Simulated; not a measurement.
**C₂H₉BO₄: single points with varied inputs**

How do the results and run time of C₂H₉BO₄ respond when the settings are drawn wide?

The runs use an electronic-structure code, Gaussian basis; the settings change from run to run.

## (1) The molecule

The geometry comes from an earlier relaxation with PBE0-D4 in a triple-zeta def2 set; it is a stationary point, not always the lowest conformer.

16 atoms, charge 0, spin multiplicity 1.

Atoms are counted from 1 here; the program's logs count them from 0.

Bond lengths: C1–O2 1.400 Å, C1–H8 1.099 Å, C1–H9 1.099 Å, C1–H10 1.090 Å, O2–C3 1.400 Å, C3–H11 1.090 Å, C3–H12 1.099 Å, C3–H13 1.099 Å, B4–O5 1.368 Å, B4–O6 1.366 Å, B4–O7 1.371 Å, O5–H14 0.959 Å, O6–H15 0.959 Å, O7–H16 0.959 Å. Angles: O2–C1–H8 111.3°, O2–C1–H9 111.4°, O2–C1–H10 107.5°, H8–C1–H9 108.3°, H8–C1–H10 109.1°, H9–C1–H10 109.2°, C1–O2–C3 112.3°, O2–C3–H11 107.5°, O2–C3–H12 111.2°, O2–C3–H13 111.4°, H11–C3–H12 109.2°, H11–C3–H13 109.0°, H12–C3–H13 108.5°, O5–B4–O6 120.5°, O5–B4–O7 119.6°, O6–B4–O7 119.7°, B4–O5–H14 111.8°, B4–O6–H15 111.8° and more.

## (2) PBE0-DH/aug-cc-pVDZ

Set apart from the defaults: charge +1, multiplicity 2, high accuracy.

Contents of in.yaml:

```yaml
crystal:
  periodic: [false, false, false]
  atoms:
    - {symbol: C, position_ang: [1.112445, 0.441228, 1.368048]}
    - {symbol: O, position_ang: [1.076990, 0.077568, 0.016491]}
    - {symbol: C, position_ang: [1.303217, -1.291490, -0.171649]}
    - {symbol: B, position_ang: [-1.546098, 0.579786, -0.806321]}
    - {symbol: O, position_ang: [-1.338173, -0.046421, -2.004247]}
    - {symbol: O, position_ang: [-1.323260, 1.921729, -0.677202]}
    - {symbol: O, position_ang: [-2.066065, -0.126772, 0.246883]}
    - {symbol: H, position_ang: [0.375061, -0.125689, 1.953960]}
    - {symbol: H, position_ang: [2.106248, 0.268141, 1.804165]}
    - {symbol: H, position_ang: [0.874860, 1.503519, 1.427752]}
    - {symbol: H, position_ang: [1.267884, -1.484854, -1.243943]}
    - {symbol: H, position_ang: [0.533389, -1.894837, 0.329789]}
    - {symbol: H, position_ang: [2.287607, -1.592703, 0.213206]}
    - {symbol: H, position_ang: [-1.567479, -0.976915, -1.963593]}
    - {symbol: H, position_ang: [-0.921980, 2.293769, -1.465218]}
    - {symbol: H, position_ang: [-2.197547, 0.431243, 1.016077]}
basis:
  gaussian: {orbitals: aug-cc-pVDZ}
total_charge: 1
magnetization: {spin_polarized: true, initial_magnetization: 1}
hamiltonian: {xc: {name: PBE0-DH}}
accuracy: high
output: {forces: true}
```

Command:

```sh
$ dft run in.yaml --threads 4 --pin off --events-out ev --progress --plain --max-ram 11315MiB
```

Standard output (excerpt; [...] marks lines left out):

```text
Functional definition: PBE0-DH
  name "PBE0-DH"
  cite "Brémond & Adamo, J. Chem. Phys. 135, 024106 (2011) doi:10.1063/1.3604569"
  cite "Perdew, Burke & Ernzerhof, Phys. Rev. Lett. 77, 3865 (1996) doi:10.1103/PhysRevLett.77.3865"
[...]
4877 factors; integrals over basis functions are off by at most 3.6e-9 eV
[...]
mean field -11063.04199718 eV, -406.5592945972 hartree, gradient 5.5e-8 eV, S^2 0.757674; 2 other end points of the search recorded, 0 dependent functions left out
7 core orbitals not correlated: weight in the atoms' cores, before any rotation towards them, 1.000 or more for the frozen orbitals, at most 0.000 for the correlated occupied ones
reference -11063.04200338 eV, -406.5592948251 hartree; 22, 21 occupied and 213, 214 virtual orbitals, 4877 factors
second order -38.48427041 eV of doubles, -0.00000000 eV of singles
[...]
Total energy: -11067.85253718 eV, -406.7360786816 hartree
Atom 0 at     1.112445     0.441228     1.368048 Å, force    -0.429013     1.513589     0.585499 eV/Å
Atom 1 at     1.076990     0.077568     0.016491 Å, force     0.342782    -0.766002     0.881484 eV/Å
Atom 2 at     1.303217    -1.291490    -0.171649 Å, force     0.007849    -0.734329    -1.504570 eV/Å
Atom 3 at    -1.546098     0.579786    -0.806321 Å, force    -1.030799     0.350205    -0.506783 eV/Å
Atom 4 at    -1.338173    -0.046421    -2.004247 Å, force     0.478775    -0.169481     0.351835 eV/Å
Atom 5 at    -1.323260     1.921729    -0.677202 Å, force     0.524726    -0.288861     0.149457 eV/Å
Atom 6 at    -2.066065    -0.126772     0.246883 Å, force     0.605246    -0.073884     0.261711 eV/Å
Atom 7 at     0.375061    -0.125689     1.953960 Å, force     0.032618    -0.357190    -0.206568 eV/Å
Atom 8 at     2.106248     0.268141     1.804165 Å, force     0.181213    -0.312050    -0.225421 eV/Å
Atom 9 at     0.874860     1.503519     1.427752 Å, force     0.006283     0.036332    -0.147396 eV/Å
Atom 10 at     1.267884    -1.484854    -1.243943 Å, force    -0.038192     0.138393    -0.039168 eV/Å
Atom 11 at     0.533389    -1.894837     0.329789 Å, force    -0.117009     0.227032     0.323476 eV/Å
Atom 12 at     2.287607    -1.592703     0.213206 Å, force     0.060161     0.258275     0.340875 eV/Å
Atom 13 at    -1.567479    -0.976915    -1.963593 Å, force    -0.187851     0.061984    -0.152754 eV/Å
Atom 14 at    -0.921980     2.293769    -1.465218 Å, force    -0.175812     0.113853    -0.042892 eV/Å
Atom 15 at    -2.197547     0.431243     1.016077 Å, force    -0.260977     0.002135    -0.068785 eV/Å
Dipole moment:     1.414193    -0.612420     0.835062 e Å
```

Run time: 77 s. Hardware: 4 threads of Intel Xeon 6975P-C, shared host; peak memory 2.7 GiB.

Largest force 1.679 eV/Å, ⟨S²⟩ 0.758.

## (3) r2SCAN/def2-mTZVPP

Edit in.yaml of step 2 so:

```diff
@@ -20,7 +20,4 @@
 basis:
-  gaussian: {orbitals: aug-cc-pVDZ}
-total_charge: 1
-magnetization: {spin_polarized: true, initial_magnetization: 1}
-hamiltonian: {xc: {name: PBE0-DH}}
-accuracy: high
+  gaussian: {orbitals: def2-mTZVPP}
+hamiltonian: {xc: {name: r2SCAN}}
 output: {forces: true}
```

Same command.

Standard output (excerpt; [...] marks lines left out):

```text
Functional definition: r2SCAN
  name "r2SCAN"
  cite "Furness, Kaplan, Ning, Perdew & Sun, J. Phys. Chem. Lett. 11, 8208 (2020) doi:10.1021/acs.jpclett.0c02405"
  cite "Furness, Kaplan, Ning, Perdew & Sun, J. Phys. Chem. Lett. 11, 9248 (2020) doi:10.1021/acs.jpclett.0c03077"
  parent r2scan
[...]
1668 factors; their error is unknown
[...]
mean field -11087.68450932 eV, -407.4648902150 hartree, gradient 4.6e-5 eV, S^2 0.000000; 0 other end points of the search recorded, 0 dependent functions left out
[...]
reference -11087.68452132 eV, -407.4648906561 hartree; 29, 29 occupied and 169, 169 virtual orbitals, 1668 factors
Total energy: -11087.68452132 eV, -407.4648906561 hartree
Atom 0 at     1.112445     0.441228     1.368048 Å, force     0.002195     0.098619     0.392411 eV/Å
Atom 1 at     1.076990     0.077568     0.016491 Å, force    -0.115944     0.352697    -0.412633 eV/Å
[...]
Atom 6 at    -2.066065    -0.126772     0.246883 Å, force    -0.028931    -0.193016    -0.022552 eV/Å
Atom 7 at     0.375061    -0.125689     1.953960 Å, force    -0.045104    -0.033125     0.025427 eV/Å
Atom 8 at     2.106248     0.268141     1.804165 Å, force     0.052291    -0.010475     0.017438 eV/Å
Atom 9 at     0.874860     1.503519     1.427752 Å, force    -0.008941     0.031349    -0.015298 eV/Å
Atom 10 at     1.267884    -1.484854    -1.243943 Å, force    -0.007020     0.011307    -0.034350 eV/Å
Atom 11 at     0.533389    -1.894837     0.329789 Å, force    -0.044252    -0.028513     0.028397 eV/Å
Atom 12 at     2.287607    -1.592703     0.213206 Å, force     0.050474    -0.011143     0.021247 eV/Å
Atom 13 at    -1.567479    -0.976915    -1.963593 Å, force    -0.046029    -0.176306     0.012441 eV/Å
Atom 14 at    -0.921980     2.293769    -1.465218 Å, force     0.077266     0.063870    -0.149639 eV/Å
Atom 15 at    -2.197547     0.431243     1.016077 Å, force    -0.021784     0.109873     0.145706 eV/Å
Dipole moment:     0.144884    -0.170326     0.211736 e Å
```

Run time: 2.2 s. Hardware: 4 threads of Intel Xeon 6975P-C, shared host.

Largest force 0.555 eV/Å, dipole 1.48 D.

## (4) revPBE/def2-SVP

Set apart from the defaults: density fitting with def2-universal-jkfit, the search for lower states set to full.

Edit in.yaml of step 3 so:

```diff
@@ -20,4 +20,5 @@
 basis:
-  gaussian: {orbitals: def2-mTZVPP}
-hamiltonian: {xc: {name: r2SCAN}}
+  gaussian: {orbitals: def2-SVP, fitting: {mean_field: def2-universal-jkfit}}
+hamiltonian: {xc: {name: revPBE}}
+scf: {lower_state_search: full}
 output: {forces: true}
```

Same command.

Standard output (excerpt; [...] marks lines left out):

```text
Functional definition: revPBE
  name "revPBE"
  cite "Zhang & Yang, Phys. Rev. Lett. 80, 890 (1998) doi:10.1103/PhysRevLett.80.890"
  cite "Perdew, Burke & Ernzerhof, Phys. Rev. Lett. 77, 3865 (1996) doi:10.1103/PhysRevLett.77.3865"
[...]
695 factors; integrals over basis functions are off by at most 2.3e-1 eV
[...]
mean field -11077.01065781 eV, -407.0726334070 hartree, gradient 1.8e-5 eV, S^2 0.000000; 0 other end points of the search recorded, 0 dependent functions left out
[...]
reference -11077.01070415 eV, -407.0726351100 hartree; 29, 29 occupied and 114, 114 virtual orbitals, 695 factors
Total energy: -11077.01070415 eV, -407.0726351100 hartree
Atom 0 at     1.112445     0.441228     1.368048 Å, force    -0.005498    -0.030928    -0.183514 eV/Å
Atom 1 at     1.076990     0.077568     0.016491 Å, force    -0.021699     0.366126    -0.402740 eV/Å
[...]
Atom 6 at    -2.066065    -0.126772     0.246883 Å, force    -0.206273    -0.788589     0.010823 eV/Å
Atom 7 at     0.375061    -0.125689     1.953960 Å, force    -0.383808    -0.246864     0.405522 eV/Å
Atom 8 at     2.106248     0.268141     1.804165 Å, force     0.544597    -0.067099     0.329692 eV/Å
Atom 9 at     0.874860     1.503519     1.427752 Å, force    -0.130150     0.579520     0.066924 eV/Å
Atom 10 at     1.267884    -1.484854    -1.243943 Å, force    -0.025697    -0.149555    -0.583506 eV/Å
Atom 11 at     0.533389    -1.894837     0.329789 Å, force    -0.380386    -0.420858     0.238805 eV/Å
Atom 12 at     2.287607    -1.592703     0.213206 Å, force     0.550129    -0.257145     0.190663 eV/Å
Atom 13 at    -1.567479    -0.976915    -1.963593 Å, force    -0.164889    -0.637274     0.064566 eV/Å
Atom 14 at    -0.921980     2.293769    -1.465218 Å, force     0.282280     0.224659    -0.559755 eV/Å
Atom 15 at    -2.197547     0.431243     1.016077 Å, force    -0.081562     0.408697     0.512373 eV/Å
Dipole moment:     0.132578    -0.156504     0.194190 e Å
```

Wall time 0.8 s (4 threads of Intel Xeon 6975P-C, shared host).

Largest force 0.832 eV/Å, dipole 1.36 D.

## (5) r2SCANh/6-31++G**

Options: D3(BJ) dispersion, high accuracy.

Edit in.yaml of step 4 so:

```diff
@@ -20,5 +20,5 @@
 basis:
-  gaussian: {orbitals: def2-SVP, fitting: {mean_field: def2-universal-jkfit}}
-hamiltonian: {xc: {name: revPBE}}
-scf: {lower_state_search: full}
+  gaussian: {orbitals: "6-31++G**"}
+hamiltonian: {xc: {name: r2SCANh}, dispersion: d3bj}
+accuracy: high
 output: {forces: true}
```

The command is unchanged.

Standard output (excerpt; [...] marks lines left out):

```text
Warning: the engine holds no damping parameters fitted to this dispersion correction and functional, so the run takes those fitted to r2scanh beside the three-body term, which d3bj leaves out (hamiltonian.dispersion, under Limitations)
Functional definition: r2SCANh
  name "r2SCANh"
  cite "Bursch, Neugebauer, Ehlert & Grimme, J. Chem. Phys. 156, 134105 (2022) doi:10.1063/5.0086040"
  cite "Furness, Kaplan, Ning, Perdew & Sun, J. Phys. Chem. Lett. 11, 8208 (2020) doi:10.1021/acs.jpclett.0c02405"
  cite "Furness, Kaplan, Ning, Perdew & Sun, J. Phys. Chem. Lett. 11, 9248 (2020) doi:10.1021/acs.jpclett.0c03077"
  parent r2scan
[...]
4130 factors; integrals over basis functions are off by at most 3.5e-9 eV
[...]
mean field -11083.33552966 eV, -407.3050681604 hartree, gradient 1.5e-8 eV, S^2 0.000000; 0 other end points of the search recorded, 0 dependent functions left out
[...]
reference -11083.33553237 eV, -407.3050682599 hartree; 29, 29 occupied and 158, 158 virtual orbitals, 4130 factors
[...]
Atom 5 at    -1.323260     1.921729    -0.677202 Å, force    -0.007159     0.066978     0.072531 eV/Å
Atom 6 at    -2.066065    -0.126772     0.246883 Å, force    -0.009444    -0.096070     0.032378 eV/Å
Atom 7 at     0.375061    -0.125689     1.953960 Å, force    -0.039319    -0.033722     0.008905 eV/Å
Atom 8 at     2.106248     0.268141     1.804165 Å, force     0.036543    -0.008930     0.003150 eV/Å
Atom 9 at     0.874860     1.503519     1.427752 Å, force    -0.005108     0.015925    -0.027926 eV/Å
Atom 10 at     1.267884    -1.484854    -1.243943 Å, force    -0.003113     0.025694    -0.020029 eV/Å
Atom 11 at     0.533389    -1.894837     0.329789 Å, force    -0.042233    -0.009546     0.026774 eV/Å
Atom 12 at     2.287607    -1.592703     0.213206 Å, force     0.035218     0.000979     0.013720 eV/Å
Atom 13 at    -1.567479    -0.976915    -1.963593 Å, force    -0.017481    -0.063500     0.001755 eV/Å
Atom 14 at    -0.921980     2.293769    -1.465218 Å, force     0.036768     0.019302    -0.050149 eV/Å
Atom 15 at    -2.197547     0.431243     1.016077 Å, force    -0.010944     0.040448     0.055040 eV/Å
Dipole moment:     0.146063    -0.183531     0.226239 e Å
```

Run time: 10 s. Hardware: 4 threads of Intel Xeon 6975P-C, shared host; peak memory 1.4 GiB.

Largest force 0.388 eV/Å, dipole 1.57 D.

## (6) SPW92/STO-3G

Set apart from the defaults: charge +1, multiplicity 2, atoms shaken by 0.03 Å, relativity set to none, high accuracy.

Contents of in.yaml:

```yaml
crystal:
  periodic: [false, false, false]
  atoms:
    - {symbol: C, position_ang: [1.137249, 0.411504, 1.418289]}
    - {symbol: O, position_ang: [1.043474, 0.099070, 0.053595]}
    - {symbol: C, position_ang: [1.324665, -1.348513, -0.159987]}
    - {symbol: B, position_ang: [-1.563680, 0.585517, -0.774059]}
    - {symbol: O, position_ang: [-1.353508, -0.043248, -2.015540]}
    - {symbol: O, position_ang: [-1.347686, 1.939885, -0.695051]}
    - {symbol: O, position_ang: [-2.023505, -0.140755, 0.251252]}
    - {symbol: H, position_ang: [0.381666, -0.136419, 1.904693]}
    - {symbol: H, position_ang: [2.122308, 0.283719, 1.783120]}
    - {symbol: H, position_ang: [0.847767, 1.502887, 1.397331]}
    - {symbol: H, position_ang: [1.275585, -1.458681, -1.248065]}
    - {symbol: H, position_ang: [0.509798, -1.894436, 0.286183]}
    - {symbol: H, position_ang: [2.317164, -1.583106, 0.198311]}
    - {symbol: H, position_ang: [-1.580019, -0.962170, -1.951437]}
    - {symbol: H, position_ang: [-0.874645, 2.294983, -1.471796]}
    - {symbol: H, position_ang: [-2.157577, 0.468604, 1.063725]}
basis:
  gaussian: {orbitals: STO-3G}
total_charge: 1
magnetization: {spin_polarized: true, initial_magnetization: 1}
hamiltonian: {xc: {name: SPW92}, pseudopotentials: {relativity: none}}
accuracy: high
output: {forces: true}
```

Launched as before.

Standard output (excerpt; [...] marks lines left out):

```text
Functional definition: SPW92
  name "SPW92"
  cite "Dirac, Proc. Camb. Phil. Soc. 26, 376 (1930) doi:10.1017/S0305004100016108"
  cite "Slater, Phys. Rev. 81, 385 (1951) doi:10.1103/PhysRev.81.385"
  cite "Perdew & Wang, Phys. Rev. B 45, 13244 (1992) doi:10.1103/PhysRevB.45.13244"
[...]
985 factors; integrals over basis functions are off by at most 4.6e-9 eV
[...]
mean field -10844.54736007 eV, -398.5297647842 hartree, gradient 2.6e-8 eV, S^2 0.751616; 11 other end points of the search recorded, 0 dependent functions left out
[...]
reference -10844.54736309 eV, -398.5297648954 hartree; 29, 28 occupied and 15, 16 virtual orbitals, 985 factors
Total energy: -10844.54736309 eV, -398.5297648954 hartree
Atom 0 at     1.137249     0.411504     1.418289 Å, force    -1.048439     3.686969    -0.467396 eV/Å
[...]
Atom 6 at    -2.023505    -0.140755     0.251252 Å, force    -0.363145    -0.558211     1.300742 eV/Å
Atom 7 at     0.381666    -0.136419     1.904693 Å, force    -1.500638    -1.492071     1.995386 eV/Å
Atom 8 at     2.122308     0.283719     1.783120 Å, force     2.094345    -0.507161     1.194035 eV/Å
Atom 9 at     0.847767     1.502887     1.397331 Å, force     0.382828    -0.533179     0.725170 eV/Å
Atom 10 at     1.275585    -1.458681    -1.248065 Å, force     0.139436    -0.262479    -0.576053 eV/Å
Atom 11 at     0.509798    -1.894436     0.286183 Å, force    -0.719992    -1.051040     0.932432 eV/Å
Atom 12 at     2.317164    -1.583106     0.198311 Å, force     0.976640    -0.541894     0.671824 eV/Å
Atom 13 at    -1.580019    -0.962170    -1.951437 Å, force    -1.279854    -4.678958     0.265659 eV/Å
Atom 14 at    -0.874645     2.294983    -1.471796 Å, force     1.088665     0.895746    -2.249367 eV/Å
Atom 15 at    -2.157577     0.468604     1.063725 Å, force    -0.121529    -0.210117    -0.107073 eV/Å
Dipole moment:     0.289480    -0.175376     0.165549 e Å
```

Run time: 2.7 s. Hardware: 4 threads of Intel Xeon 6975P-C, shared host.

Largest force 4.858 eV/Å, ⟨S²⟩ 0.752.

## (7) SVWN5/def2-SVPD

Set apart from the defaults: atoms shaken by 0.15 Å, finite nuclei.

Contents of in.yaml:

```yaml
crystal:
  periodic: [false, false, false]
  atoms:
    - {symbol: C, position_ang: [1.218595, 0.472154, 1.325769]}
    - {symbol: O, position_ang: [1.075239, 0.208716, 0.137105]}
    - {symbol: C, position_ang: [1.502100, -1.413309, -0.068645]}
    - {symbol: B, position_ang: [-1.674112, 0.524910, -0.875939]}
    - {symbol: O, position_ang: [-1.335062, -0.186122, -2.174026]}
    - {symbol: O, position_ang: [-1.069313, 1.620485, -0.908851]}
    - {symbol: O, position_ang: [-2.084366, -0.005938, 0.109693]}
    - {symbol: H, position_ang: [0.083220, -0.285569, 1.970630]}
    - {symbol: H, position_ang: [2.092217, 0.134414, 1.963533]}
    - {symbol: H, position_ang: [0.908327, 1.367425, 1.383770]}
    - {symbol: H, position_ang: [1.168631, -1.432582, -0.910214]}
    - {symbol: H, position_ang: [0.641913, -2.100344, 0.652451]}
    - {symbol: H, position_ang: [2.095617, -1.416986, 0.297509]}
    - {symbol: H, position_ang: [-1.609781, -0.905471, -1.798021]}
    - {symbol: H, position_ang: [-0.936030, 2.318458, -1.506637]}
    - {symbol: H, position_ang: [-2.104342, 0.365406, 0.859177]}
basis:
  gaussian: {orbitals: def2-SVPD, nuclear_model: gaussian}
hamiltonian: {xc: {name: SVWN5}}
output: {forces: true}
```

Same command.

Standard output (excerpt; [...] marks lines left out):

```text
Functional definition: SVWN5
  name "SVWN5"
  cite "Dirac, Proc. Camb. Phil. Soc. 26, 376 (1930) doi:10.1017/S0305004100016108"
  cite "Slater, Phys. Rev. 81, 385 (1951) doi:10.1103/PhysRev.81.385"
  cite "Vosko, Wilk & Nusair, Can. J. Phys. 58, 1200 (1980) doi:10.1139/p80-159"
[...]
1813 factors; their error is unknown
[...]
mean field -10980.38549259 eV, -403.5217240800 hartree, gradient 6.3e-5 eV, S^2 0.000000; 0 other end points of the search recorded, 0 dependent functions left out
[...]
reference -10980.38555168 eV, -403.5217262516 hartree; 29, 29 occupied and 195, 195 virtual orbitals, 1813 factors
Total energy: -10980.38555168 eV, -403.5217262516 hartree
Atom 0 at     1.218595     0.472154     1.325769 Å, force    -0.796942    -7.016965     7.192830 eV/Å
Atom 1 at     1.075239     0.208716     0.137105 Å, force     1.468379    -6.310139    -7.502987 eV/Å
[...]
Atom 6 at    -2.084366    -0.005938     0.109693 Å, force    -4.070071   -10.216349    -1.315085 eV/Å
Atom 7 at     0.083220    -0.285569     1.970630 Å, force     2.225782     1.546964    -0.423624 eV/Å
Atom 8 at     2.092217     0.134414     1.963533 Å, force    -0.187823     0.310297    -0.499044 eV/Å
Atom 9 at     0.908327     1.367425     1.383770 Å, force    -2.074883     8.073845     1.855095 eV/Å
Atom 10 at     1.168631    -1.432582    -0.910214 Å, force    -2.688167    -1.182817   -11.124465 eV/Å
Atom 11 at     0.641913    -2.100344     0.652451 Å, force     2.113832     2.184804    -1.700644 eV/Å
Atom 12 at     2.095617    -1.416986     0.297509 Å, force    43.163938    -0.873280    24.619471 eV/Å
Atom 13 at    -1.609781    -0.905471    -1.798021 Å, force    -2.690536    -8.899605     2.293642 eV/Å
Atom 14 at    -0.936030     2.318458    -1.506637 Å, force     0.319036     0.993868    -1.716505 eV/Å
Atom 15 at    -2.104342     0.365406     0.859177 Å, force    -0.247637     4.798559     9.907534 eV/Å
Dipole moment:     0.103923     0.032138     0.333010 e Å
```

Wall time 1.1 s (4 threads of Intel Xeon 6975P-C, shared host).

Largest force 49.699 eV/Å, dipole 1.68 D.

## (8) PBE0/aug-cc-pVTZ

Options: multiplicity 3, atoms shaken by 0.08 Å, density fitting with def2-universal-jkfit, D3(BJ) with three-body dispersion.

Contents of in.yaml:

```yaml
crystal:
  periodic: [false, false, false]
  atoms:
    - {symbol: C, position_ang: [1.276955, 0.433588, 1.335420]}
    - {symbol: O, position_ang: [1.110352, 0.133849, 0.072466]}
    - {symbol: C, position_ang: [1.390314, -1.196979, -0.188959]}
    - {symbol: B, position_ang: [-1.532847, 0.607123, -0.916601]}
    - {symbol: O, position_ang: [-1.306193, -0.058222, -2.058698]}
    - {symbol: O, position_ang: [-1.326605, 1.917196, -0.770004]}
    - {symbol: O, position_ang: [-1.937993, -0.029371, 0.328538]}
    - {symbol: H, position_ang: [0.383521, -0.168214, 1.932297]}
    - {symbol: H, position_ang: [2.160854, 0.176444, 1.810488]}
    - {symbol: H, position_ang: [0.874231, 1.450204, 1.474667]}
    - {symbol: H, position_ang: [1.183847, -1.525951, -1.197565]}
    - {symbol: H, position_ang: [0.452547, -2.025650, 0.359577]}
    - {symbol: H, position_ang: [2.249830, -1.619967, 0.166475]}
    - {symbol: H, position_ang: [-1.517864, -0.912203, -1.989604]}
    - {symbol: H, position_ang: [-1.050636, 2.243995, -1.538524]}
    - {symbol: H, position_ang: [-2.124931, 0.458709, 0.993368]}
basis:
  gaussian: {orbitals: aug-cc-pVTZ, fitting: {mean_field: def2-universal-jkfit}}
magnetization: {spin_polarized: true, initial_magnetization: 2}
hamiltonian: {xc: {name: PBE0}, dispersion: d3bjatm}
```

The command is unchanged.

Standard output (excerpt; [...] marks lines left out):

```text
Functional definition: PBE0
  name "PBE0"
  cite "Adamo & Barone, J. Chem. Phys. 110, 6158 (1999) doi:10.1063/1.478522"
  cite "Perdew, Burke & Ernzerhof, Phys. Rev. Lett. 77, 3865 (1996) doi:10.1103/PhysRevLett.77.3865"
  parent pbe
[...]
695 factors; integrals over basis functions are off by at most 1.1e0 eV
[...]
mean field -11072.58065096 eV, -406.9098336580 hartree, gradient 1.0e-5 eV, S^2 2.007228; 8 other end points of the search recorded, 0 dependent functions left out
reference -11072.58071962 eV, -406.9098361814 hartree; 30, 28 occupied and 499, 501 virtual orbitals, 695 factors
Total energy: -11072.83073594 eV, -406.9190241116 hartree
```

Run time: 36 s. Hardware: 4 threads of Intel Xeon 6975P-C, shared host; peak memory 2 GiB.

⟨S²⟩ 2.007.

[end of part 1 of 2]
